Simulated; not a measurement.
# ZrN2 (singlet): one geometry, many settings at a displaced geometry (v2)

What do other methods and options give for ZrN2 (singlet) at this geometry, and how long do they take?

Computed with an electronic-structure code, Gaussian basis. Level: the settings change from run to run.

19 further runs of the same task are left out: 12 that didn't finish, 7 set aside as unsound or not needed.

## 1. The system

The geometry is a PBE0/def2-TZVP stationary point (not a proven minimum) with its atoms shifted at random (size 0.100 Å). No spin-orbit coupling is included. Elements past krypton take def2 core potentials.

3 atoms, charge 0, spin multiplicity 1.

Atoms are counted from 1 here; the program's logs count them from 0.

Bond lengths: Zr1–N2 2.045 Å, N2–N3 1.136 Å. Angles: Zr1–N2–N3 171.3°.

## 2. CISD/def2-SVP

The input, in.yaml:

```yaml
crystal:
  periodic: [false, false, false]
  atoms:
    - {symbol: Zr, position_ang: [0.084376, 0.005225, 1.736769]}
    - {symbol: N, position_ang: [-0.080498, 0.013599, -0.301958]}
    - {symbol: N, position_ang: [-0.003878, -0.018825, -1.434811]}
basis:
  gaussian: {orbitals: def2-SVP}
correlation: {active_space: {ras: {orbitals: [7, 0, 46], electrons: 14, max_holes: 2, max_particles: 2}, fixed_orbitals: true}}
accuracy: high
```

Command:

```console
$ dft run in.yaml --threads 1 --pin off --events-out ev --progress --plain --max-ram 2393MiB
```

Standard output:

```text
Functional definition: HF
  name "HF"
  cite "Fock, Z. Phys. 61, 126 (1930) doi:10.1007/BF01340294"
  parent pbe
  exchange = exact_x
  correlation = 0
1213 factors; integrals over basis functions are off by at most 3.4e-9 eV
mean field evaluation 1: about -4216.3488 eV, gradient 3.8e1 eV
mean field evaluation 2: about -4216.3549 eV, gradient 3.8e1 eV
mean field evaluation 4: about -4222.7812 eV, gradient 9.3e0 eV
mean field evaluation 8: about -4223.3408 eV, gradient 4.0e-1 eV
mean field evaluation 16: about -4223.3460 eV, gradient 7.3e-6 eV
mean field evaluation 32: about -4223.3294 eV, gradient 9.6e-8 eV
mean field evaluation 64: about -4223.3294 eV, gradient 2.0e-7 eV
mean field evaluation 96: about -4223.3460 eV, gradient 3.9e-2 eV
mean field evaluation 128: about -4223.3457 eV, gradient 7.6e-2 eV
mean field evaluation 160: about -4223.3294 eV, gradient 4.6e-7 eV
mean field evaluation 192: about -4216.3407 eV, gradient 3.8e1 eV
mean field evaluation 224: about -4223.3460 eV, gradient 8.8e-6 eV
mean field -4223.34603870 eV, -155.2051042355 hartree, gradient 2.2e-8 eV, S^2 0.000000; 13 other end points of the search recorded, 0 dependent functions left out
reference -4223.34603870 eV, -155.2051042355 hartree; 13, 13 occupied and 46, 46 virtual orbitals, 1213 factors
state -4232.95393119 eV, -155.5581877719 hartree
Total energy: -4232.95393119 eV, -155.5581877719 hartree
```

Wall time 8 s (1 thread of Arm Neoverse V1, shared host).

From the report: 75,205 determinants.

## 3. MP2 on RHF/def2-SVP

in.yaml: that of step 2 with these lines changed.

```diff
@@ -8,3 +8,4 @@
   gaussian: {orbitals: def2-SVP}
-correlation: {active_space: {ras: {orbitals: [7, 0, 46], electrons: 14, max_holes: 2, max_particles: 2}, fixed_orbitals: true}}
+magnetization: {spin_polarized: false}
+correlation: {method: mp2, electrons: outside_noble_gas}
 accuracy: high
```

The command is unchanged.

Standard output, cut to the lines that bear on the results:

```text
Functional definition: HF
  name "HF"
  cite "Fock, Z. Phys. 61, 126 (1930) doi:10.1007/BF01340294"
  parent pbe
[...]
1213 factors; integrals over basis functions are off by at most 3.4e-9 eV
[...]
mean field -4223.34603870 eV, -155.2051042355 hartree, gradient 2.2e-8 eV, S^2 0.000000; 13 other end points of the search recorded, 0 dependent functions left out; unrestricted orbitals would lower it
[...]
unrestricted determinant -4224.52957986 eV, -155.2485985710 hartree, S^2 1.8514
6 core orbitals not correlated: weight in the atoms' cores, before any rotation towards them, 0.950 or more for the frozen orbitals, at most 0.040 for the correlated occupied ones
reference -4223.34603870 eV, -155.2051042355 hartree; 7, 7 occupied and 46, 46 virtual orbitals, 1213 factors
second order -10.73032594 eV of doubles, -0.00000000 eV of singles
Total energy: -4234.07636464 eV, -155.5994364405 hartree
```

Wall time 8 s (1 thread of Arm Neoverse V1, shared host).

## 4. CCSD on UHF/def2-SVP

in.yaml: that of step 3 with these lines changed.

```diff
@@ -8,4 +8,5 @@
   gaussian: {orbitals: def2-SVP}
-magnetization: {spin_polarized: false}
-correlation: {method: mp2, electrons: outside_noble_gas}
+magnetization: {spin_polarized: true, initial_magnetization: 0}
+correlation: {method: ccsd, electrons: outside_noble_gas}
 accuracy: high
+scf: {lower_state_search: full}
```

Launched as before.

Standard output, cut to the lines that bear on the results:

```text
Functional definition: HF
  name "HF"
  cite "Fock, Z. Phys. 61, 126 (1930) doi:10.1007/BF01340294"
  parent pbe
[...]
1213 factors; integrals over basis functions are off by at most 3.4e-9 eV
[...]
mean field -4224.52964858 eV, -155.2486010964 hartree, gradient 2.8e-8 eV, S^2 1.851176; 71 other end points of the search recorded, 0 dependent functions left out
determinant -4224.52964858 eV, -155.2486010964 hartree, with singles and doubles -4234.76261448 eV, -155.6246556570 hartree
determinant -4224.52583998 eV, -155.2484611327 hartree, with singles and doubles -4234.75809036 eV, -155.6244893987 hartree
determinant -4224.45360825 eV, -155.2458066657 hartree, with singles and doubles -4234.47091472 eV, -155.6139358886 hartree
determinant -4224.45055437 eV, -155.2456944376 hartree, with singles and doubles -4234.49749352 eV, -155.6149126413 hartree
[...]
determinant -4223.54719479 eV, -155.2124965855 hartree, with singles and doubles -4234.39398799 eV, -155.6111088834 hartree
determinant -4223.53130523 eV, -155.2119126547 hartree, with singles and doubles -4234.37908767 eV, -155.6105613067 hartree
determinant -4223.34603870 eV, -155.2051042355 hartree, with singles and doubles -4234.42876693 eV, -155.6123869859 hartree
6 core orbitals not correlated: weight in the atoms' cores, before any rotation towards them, 0.955 or more for the frozen orbitals, at most 0.035 for the correlated occupied ones
reference -4224.52964858 eV, -155.2486010964 hartree; 7, 7 occupied and 46, 46 virtual orbitals, 1213 factors
second order -9.46880682 eV of doubles, -0.00000000 eV of singles
cycle   1  -10.28312093 eV  change    8.8e-7 eV  update   5.6e-6
[...]
cycle  28  -10.28311635 eV  change  -5.2e-10 eV  update   1.3e-9
WARN: the results are in doubt because among natural orbitals the method converges to other amplitudes
Total energy: -4234.81276493 eV, -155.6264986522 hartree
In doubt: among natural orbitals the method converges to other amplitudes
```

Run time: 7.1 min. Hardware: 1 thread of Arm Neoverse V1, shared host; peak memory 0.35 GiB.

From the report: ⟨S²⟩ of the determinant 1.851 (pure singlet: 0.00); correlation -10.2831 eV; T1 0.083; largest double amplitude 0.10. The determinant is far from a pure spin state, so its energy mixes those of several spin states (harmless only where they are near-degenerate, as at dissociation). Mind the lines of doubt at the end of the log.

## 5. All runs side by side

 † marks a result that the program doubts.

| level | correlated | functions | energy (eV) | time |
| --- | --- | --- | --- | --- |
| CISD/def2-SVP | outside noble gas | 59 | -4232.9539 | 8 s |
| MP2 on RHF/def2-SVP | outside noble gas | 59 | -4234.0764 | 8 s |
| CCSD on UHF/def2-SVP † | outside noble gas | 59 | -4234.8128 | 7.1 min |

## 6. What came out

| quantity | value |
| --- | --- |
| runs | 3 |
| quickest | CISD/def2-SVP, 8 s |
| slowest | CCSD on UHF/def2-SVP †, 7.1 min |

**Reading.** Total energies in different bases, with other cores or another treatment of relativity can't be set against each other. CCSD on UHF/def2-SVP † took 53 times as long as CISD/def2-SVP; the jobs differ in more than the method.
